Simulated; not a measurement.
# KMgH3 (Pm-3m): frozen displacement of one atom, by script

A script is to give a frozen displacement of one atom; the system is KMgH3 (Pm-3m).

Computed with the Python package of the program. Level of theory: DFT PBEsol, plane waves, PAW.

## Step 1: The structure

The structure is cubic, space group Pm-3m (No. 221). Conventional cell: a = 4.025 Å, b = 4.025 Å, c = 4.025 Å, α = 90.00°, β = 90.00°, γ = 90.00°. K (site symmetry m-3m) is surrounded by 12 H at 2.85 Å. Mg (site symmetry m-3m) is surrounded by 6 H at 2.01 Å. H (site symmetry 4/mmm) is surrounded by 2 Mg at 2.01 Å and 4 K at 2.85 Å.

No structure file is read: the coordinates are typed or built in the script.

## Step 2: Script

Input file push_kmgh3.py:

```python
import warnings

import dft
from ase import Atoms
import numpy as np


def main() -> None:
    warnings.simplefilter("ignore", dft.DeckWarning)

    atoms = Atoms(
        ["K", "Mg", "H", "H", "H"],
        scaled_positions=[
            (0.0, 0.0, 0.0),
            (0.5, 0.5, 0.5),
            (0.0, 0.5, 0.5),
            (0.5, 0.0, 0.5),
            (0.5, 0.5, 0.0),
        ],
        cell=[
            (4.025, 0.0, 0.0),
            (0.0, 4.025, 0.0),
            (0.0, 0.0, 4.025),
        ],
        pbc=True,
    )
    kmgh3 = dft.Crystal.from_ase(atoms)

    inverse = np.linalg.inv(np.array(kmgh3.lattice.vectors))
    home = np.array(kmgh3.sites[1].position)
    values = np.linspace(-0.1, 0.1, 5)
    energies, pulls = [], []
    for shift in values:
        moved = kmgh3.move(1, to=home + shift * inverse[2])
        calculation = (
            moved.calculation()
            .occupations(dft.OccupationsMethod.FIXED)
            .basis(20 * dft.Ry)
            .kpoints(4, center="monkhorst-pack")
            .functional("pbesol")
            .initial_density(normalization="atom")
            .scf(tolerance=1e-05)
            .forces()
        )
        summary = calculation.run().report
        energies.append(summary["free_energy_ev"])
        pulls.append(summary["forces_ev_ang"][1][2])

    print("shift (A)   dE (eV)   force along z (eV/A)")
    for shift, e, f in zip(values, energies, pulls):
        print(f"{shift:8.3f} {e - energies[2]:10.5f} {f:12.4f}")
    print(f"stiffness from energies {2 * np.polyfit(values, energies, 2)[0]:.3f}, from forces {-np.polyfit(values, pulls, 1)[0]:.3f} eV/A^2")


if __name__ == "__main__":
    main()
```

## Step 3: Running it

On the command line:

```bash
$ python push_kmgh3.py
```

What it wrote:

```text
shift (A)   dE (eV)   force along z (eV/A)
  -0.100    0.02235       0.4553
  -0.050    0.00551       0.2214
   0.000    0.00000       0.0000
   0.050    0.00551      -0.2214
   0.100    0.02235      -0.4553
stiffness from energies 4.479, from forces 4.528 eV/A^2
```

Wall time 2.3 s (1 thread of Arm Neoverse V2, shared host); peak memory 0.32 GiB.

## Step 4: The engine's runs

One row for each of the 5 runs:

| run | shift of atom 2 from run 1 (Å) | energy from run 3 (meV/atom) | gap on the mesh (eV) | SCF cycles | CPU time (s) |
| --- | --- | --- | --- | --- | --- |
| 1 | 0.000 | 4.47 | 3.64 | 6 | 0.41 |
| 2 | 0.050 | 1.10 | 3.64 | 6 | 0.28 |
| 3 | 0.100 | 0.00 | 3.64 | 6 | 0.17 |
| 4 | 0.150 | 1.10 | 3.64 | 6 | 0.29 |
| 5 | 0.200 | 4.47 | 3.64 | 6 | 0.3 |

## Step 5: Outcome

| quantity | value |
| --- | --- |
| runs compared | 5 |
| range of energy | 4.47 meV/atom |
| lowest point, shift of atom 2 from run 1 (Å) | 0.100 |

What this shows: Runs 1, 2, 3, 4, 5: each has a cutoff under the recommended one, so what rests on them isn't a property of the system. The curvature of the energy gives 4.479 eV/Å² and the slope of the force 4.528 eV/Å², a positive curvature. Notes:
- The cutoff lies under the one recommended for these potentials.
- The program warned that this SCF threshold is loose for forces or stresses.
- All periodic images of the atom move with it, so the curvature is one diagonal element of the zone-centre force constants and no normal mode; a positive value doesn't exclude soft modes in which several atoms move.
